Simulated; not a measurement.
# Ar⁺ in [Ne] 3s2 3p5: an all-electron calculation

What are the levels of the argon ion Ar+, how large are its shells, and how does its energy divide?

The numbers are computed with a radial shooting solver on a logarithmic mesh, Libxc functionals (non-relativistic Kohn-Sham, exchange-only PBE, spin-polarised, spherical densities, point nucleus; open shells are filled with parallel spins first), except any that are marked as measured or tabulated.

## (1) The atom as given

```
element       : argon (Z = 18)
charge        : +1
electrons     : 17
configuration : [Ne] 3s2 3p5
```

The outer shells:

Ar⁺
```
[Ne] core
3s [↑↓]
3p [↑↓][↑↓][↑ ]
```

## (2) The calculation

The run's settings:

```text
Z 18
configuration [Ne] 3s2 3p5 4s0 3d0
relativity non-relativistic
functional pbe,
spin polarised
nucleus point
```

Started as:

```console
python run_ks.py task.json out
```

This one command runs every case of the session in turn.

**Question.** What will this run give?

**Answer**, as computed:

| quantity | value |
| --- | --- |
| total energy | -526.10104 hartree |
| exchange-correlation share of it | 5.63 % |
| −T/E | 1.0000 |
| highest occupied level | 3p down, -20.397 eV |
| most extended occupied level | 3p down, <r> = 1.58 bohr |
| radius at density 0.001 e/bohr³ | 3.47 bohr |
| maxima of the radial density | 3 |
| ionisation energy, NIST | 27.630 (exp.) eV |

3 principal shells are occupied and 3 maxima appear in the radial density. The ratio −T/E is 1.0000; for a non-relativistic Coulomb system it is 1 up to the kinetic part of correlation. The top level binds by 20.397 eV, 74 % of the NIST ionisation energy of 27.630 eV; the potential of a semilocal functional falls off too fast, so its top eigenvalue is too shallow. Open shells are spherical and high-spin; term and fine-structure splittings are not resolved.

**Sources of the measured values.**

NIST reports: ionisation energy of Ar⁺ 27.6297 eV.

Time and hardware: the run behind this took 0.14 s on one thread (processor not recorded).
